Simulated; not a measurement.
**ZrB2: response to strain**

Aim: deform ZrB2 (equal xx and yy strain of -1 %) and compute stress, forces and field gradients with LAPW, PAW and all-electron datasets made for the crystal.

Program: an electronic-structure code. Level of theory: DFT LDA, scalar-relativistic. These are calculated values, not measurements.

### Step 1. The starting structure

The structure is hexagonal, space group P6/mmm (No. 191). Conventional cell: a = 3.165 Å, b = 3.165 Å, c = 3.520 Å, α = 90.00°, β = 90.00°, γ = 120.00°. Around Zr (site symmetry 6/mmm) lie 12 B at 2.54 Å. B (site symmetry -6m2) is surrounded by 3 B at 1.83 Å and 6 Zr at 2.54 Å.

Structure file:

```xyz
3
Lattice="3.1650 0.0000 0.0000 -1.5825 2.7410 0.0000 0.0000 0.0000 3.5200" Properties=species:S:1:pos:R:3 pbc="T T T"
Zr    0.0000    0.0000    0.0000
B     0.0000    1.8273    1.7600
B     1.5825    0.9137    1.7600
```

Atoms are numbered in the order of the input: Zr1, B2, B3.

### Step 2. After the deformation

Space group P6/mmm before, P6/mmm after.

### Step 3. LAPW, all electrons

input.yaml

```yaml
crystal:
  lattice:
    - [3.1333498272, 0.0, 0.0]
    - [-1.5666749137, 2.7135605494, 0.0]
    - [0.0, 0.0, 3.52]
  atoms:
    - { symbol: Zr, position: [0.0, 0.0, 0.0] }
    - { symbol: B, position: [0.3333333333, 0.6666666667, 0.5] }
    - { symbol: B, position: [0.6666666667, 0.3333333333, 0.5] }
kpoints:
  mp_grid: { grid: [13, 13, 10] }
  band_path:
    path:
      - [0.0, 0.0, 0.0]
      - [0.5, 0.0, 0.0]
      - [0.3333333333, 0.3333333333, 0.0]
      - [0.0, 0.0, 0.0]
      - [0.0, 0.0, 0.5]
      - [0.5, 0.0, 0.5]
      - [0.3333333333, 0.3333333333, 0.5]
      - [0.0, 0.0, 0.5]
      - [0.5, 0.0, 0.5]
    npoints: 5
scf:
  occupations: { method: fermi_dirac, width: 0.03 }
hamiltonian:
  xc: lda
  pseudopotentials: { kind: all_electron, lapw: { basis_error: 0.001 } }
output:
  forces: true
  stress: true
  eigenvalues: true
```

Command:

```sh
> dft run input.yaml --threads 1 --pin off --max-ram 4096MiB --backend cpu --events-out ev --progress --plain --runs-dir out
```

What it wrote (excerpt; [...] marks lines left out):

```text
LAPW: plane waves up to 8.741 Å⁻¹, error target 1.0e-3 eV per atom; small_component_spin mean_spin; B in spheres of 0.905 Å, 5 of its electrons in bands, Dirac shells []; Zr in spheres of 1.222 Å, 30 of its electrons in bands, Dirac shells []
[...]
Pseudopotentials: kind: all_electron
Pseudopotential: Zr, LAPW, valence charge 30, Koelling and Harmon's equation, gaussian nucleus
Pseudopotential: B, LAPW, valence charge 5, Koelling and Harmon's equation, gaussian nucleus
Functional definition: SPW92
[...]
Crystal: 3 atoms, lattice volume = 29.929 Å³
Basis set: ecut = 291.1257095986702 eV, 339 PW (Γ), exchange–correlation at level 2
Bands: 24, of which v1, the nominal top of the filled ones, is band 20 counted from 1 (19 counted from 0)
Symmetry: 24 space group operations
Space group: P6/mmm (ITA 191), of the structure as read, at distance tolerance 3.1e-5 Å
k-points: 126 of 1690
[...]
SCF iter   1: F=—  HF=-99165.576043 eV  |F-HF|=—  |Δ(HF+E_count)|=         —  Δρ=7.76e-2  dr2=3.56e0  ethr=8.88e-3  ⟨swp⟩=2.0  Hψ=19929  notcnv=0
[...]
the basis was enlarged: its passes take 35.0 KiB over the memory plan, 1 of 1 planned eigensolver slots
[...]
SCF iter   7: F=-99164.299853 eV  HF=-99164.299853 eV  |F-HF|=7.77e-9  |Δ(HF+E_count)|=   6.33e-8  Δρ=4.40e-6  dr2=3.49e-9  ethr=1.54e-9  ⟨swp⟩=2.8  Hψ=8586  notcnv=0
[...]
NSCF: frozen V_eff on 41 k-points
SCF converged after 7 iterations
Free energy (F): -99164.299853 eV
[...]
E sigma→0 (E₀):  -99164.299291 eV
Entropy (-TS):   -0.001124 eV (-0.375 meV/atom)
Fermi energy:    17.587119 eV
[...]
--- Forces (eV/Å), atoms counted from 1 ---
  atom   1  Zr     0.00000000     0.00000000     0.00000000
  atom   2  B     -0.00000000    -0.00000000     0.00000000
  atom   3  B      0.00000000     0.00000000     0.00000000
[...]
--- Stress (GPa, compression-positive) ---
       -1.394781       0.000000       0.000000
        0.000000      -1.394781       0.000000
        0.000000       0.000000      -3.978813
  P = ⅓ Tr σ = -2.2561 GPa (-22.561 kbar)
--- Band table (eV; the first three rows and the last of 126) ---
  k-point 0: bands = ["-379.4540", "-293.0598", "-293.0421", "-293.0421", "-153.4649", "-153.4530", "-150.8693", "-150.8661", "-150.8661", "-150.8521", "-150.8521", "-30.9154", "-9.1811", "-8.5576", "-8.5576", "4.7905", "14.8218", "14.8761", "14.8761", "15.1506", "21.0021", "21.0021", [...]
[...]
```

Run time: 22 s. Hardware: 1 thread of Arm Neoverse V2, shared host; peak memory 0.43 GiB.

Result: pressure -2.26 GPa; no gap.

### Step 4. PAW on the default files

input.yaml

```yaml
crystal:
  lattice:
    - [3.1333498272, 0.0, 0.0]
    - [-1.5666749137, 2.7135605494, 0.0]
    - [0.0, 0.0, 3.52]
  atoms:
    - { symbol: Zr, position: [0.0, 0.0, 0.0] }
    - { symbol: B, position: [0.3333333333, 0.6666666667, 0.5] }
    - { symbol: B, position: [0.6666666667, 0.3333333333, 0.5] }
kpoints:
  mp_grid: { grid: [13, 13, 10] }
scf:
  occupations: { method: fermi_dirac, width: 0.03 }
hamiltonian:
  xc: lda
  pseudopotentials: { kind: paw }
output:
  forces: true
  stress: true
  eigenvalues: true
  efg: { contact_densities: true }
```

Command:

```sh
> dft run input.yaml --threads 1 --pin off --max-ram 4096MiB --backend cpu --events-out ev --progress --plain --runs-dir out
```

What it wrote (excerpt; [...] marks lines left out):

```text
Zr: output.efg is read without spin–orbit coupling, which moves field gradients at and beside such atoms by some per cent and up to a factor of two; PAW files take it under magnetization.noncollinear and magnetization.spin_orbit
[...]
Pseudopotentials: kind: paw
Pseudopotential: Zr, paw, valence charge 12, recommended cutoff 420 eV (normal)
Pseudopotential: B, paw, valence charge 3, recommended cutoff 420 eV (normal)
[... 1 set-up line as earlier in the session ...]
[...]
Crystal: 3 atoms, lattice volume = 29.929 Å³
Basis set: ecut = 420 eV, 563 PW (Γ)
Bands: 13, of which v1, the nominal top of the filled ones, is band 9 counted from 1 (8 counted from 0)
[... 2 set-up lines as earlier in the session ...]
k-points: 126 of 1690
[...]
--- Stress (GPa, compression-positive) ---
       -1.371453       0.000000       0.000000
        0.000000      -1.371453       0.000000
        0.000000       0.000000      -4.022185
  P = ⅓ Tr σ = -2.2550 GPa (-22.550 kbar)
--- PAW observables at the nuclei: V_zz in 10²¹ V/m², potentials from the cell's mean, atoms counted from 1 ---
  atom   1  Zr V_zz =    +4.847371   η = 0.0000   by run symmetry: allowed
            electrostatic potential = -5931.105310 V   contact ρ = 488370.202025 e/Å³
  atom   2  B  V_zz =    +0.098069   η = 0.0000   by run symmetry: allowed
            electrostatic potential = -333.462833 V   contact ρ = 475.428079 e/Å³
  atom   3  B  V_zz =    +0.098069   η = 0.0000   by run symmetry: allowed
            electrostatic potential = -333.462833 V   contact ρ = 475.428079 e/Å³
--- Band table (eV; the first three rows and the last of 126) ---
  k-point 0: bands = ["-32.4509", "-10.7156", "-10.0910", "-10.0910", "3.2611", "13.2930", "13.3495", "13.3495", "13.6231", "19.4709", "19.4709", "20.1837", "20.1837"]
[...]
```

Run time: 3.5 s. Hardware: 1 thread of Arm Neoverse V2, shared host; peak memory 0.36 GiB.

This run gives: pressure -2.26 GPa; no gap; Vzz Zr1 4.85 (η = 0.00), B2 0.10 (η = 0.00) (10²¹ V/m²).

### Step 5. Datasets made for this crystal

Edit input.yaml of step 4 so:

```diff
@@ -15,3 +15,3 @@
   xc: lda
-  pseudopotentials: { kind: paw }
+  pseudopotentials: { kind: all_electron, datasets: crystal }
 output:
```

Command:

```sh
> dft run input.yaml --threads 1 --pin off --max-ram 4096MiB --backend cpu --events-out ev --progress --plain --runs-dir out
```

What it wrote (excerpt; [...] marks lines left out):

```text
[...]
Zr: output.efg is read without spin–orbit coupling, which moves field gradients at and beside such atoms by some per cent and up to a factor of two; PAW files take it under magnetization.noncollinear and magnetization.spin_orbit
[...]
[... 1 set-up line as earlier in the session ...]
Pseudopotential: Zr, paw, valence charge 12, recommended cutoff 320 eV (normal), Koelling and Harmon's equation, gaussian nucleus
Pseudopotential: B, paw, valence charge 3, recommended cutoff 320 eV (normal), Koelling and Harmon's equation, gaussian nucleus
[... 1 set-up line as earlier in the session ...]
[...]
Crystal: 3 atoms, lattice volume = 29.929 Å³
Basis set: ecut = 320 eV, 389 PW (Γ)
Bands: 13, of which v1, the nominal top of the filled ones, is band 9 counted from 1 (8 counted from 0)
[... 2 set-up lines as earlier in the session ...]
[...]
  atom   3  B      0.00000000     0.00000000     0.00000000
[...]
--- Stress (GPa, compression-positive) ---
       -1.394172       0.000000       0.000000
        0.000000      -1.394172       0.000000
        0.000000       0.000000      -3.977907
  P = ⅓ Tr σ = -2.2554 GPa (-22.554 kbar)
--- PAW observables at the nuclei: V_zz in 10²¹ V/m², potentials from the cell's mean, atoms counted from 1 ---
  atom   1  Zr V_zz =    +4.891847   η = 0.0000   by run symmetry: allowed
            electrostatic potential = -5926.946941 V   contact ρ = 488427.069655 e/Å³
  atom   2  B  V_zz =    +0.125797   η = 0.0000   by run symmetry: allowed
            electrostatic potential = -331.486957 V   contact ρ = 475.458199 e/Å³
  atom   3  B  V_zz =    +0.125797   η = 0.0000   by run symmetry: allowed
            electrostatic potential = -331.486957 V   contact ρ = 475.458199 e/Å³
--- Band table (eV; the first three rows and the last of 126) ---
  k-point 0: bands = ["-30.9153", "-9.1810", "-8.5577", "-8.5577", "4.7906", "14.8218", "14.8760", "14.8760", "15.1505", "21.0020", "21.0020"]
[...]
```

Wall time 10 s (1 thread of Arm Neoverse V2, shared host); peak memory 0.49 GiB.

This run gives: pressure -2.26 GPa; no gap; Vzz Zr1 4.89 (η = 0.00), B2 0.13 (η = 0.00) (10²¹ V/m²).

### Step 6. Side by side

Stress (GPa, compression positive):

```csv
method,xx,yy,zz,yz,xz,xy
LAPW,-1.39,-1.39,-3.98,0.00,0.00,0.00
PAW,-1.37,-1.37,-4.02,0.00,0.00,0.00
crystal datasets,-1.39,-1.39,-3.98,0.00,0.00,0.00
```

```
          method  pressure (GPa)  Vzz Zr1 (10²¹ V/m²)  Vzz B2 (10²¹ V/m²)  SCF cycles, by the record's count
            LAPW           -2.26                    –                   –                                  7
             PAW           -2.26                 4.85                0.10                                  6
crystal datasets           -2.26                 4.89                0.13                                  8
```

### Step 7. Outcome

| quantity | value |
| --- | --- |
| pressure | LAPW -2.26, PAW -2.26, crystal datasets -2.26 GPa |
| largest shear or deviatoric stress (LAPW) | 1.72 GPa |

**Reading.** The largest part of the stress beyond the pressure is 1.72 GPa in size, in the zz component; the atoms are carried along and not relaxed. No run of the undeformed cell stands beside it, so pressure and stress hold what the given cell had before the change, as far as its symmetry allows. PAW: stress within 0.05 GPa of LAPW. Crystal datasets: stress within 0.01 GPa of LAPW.
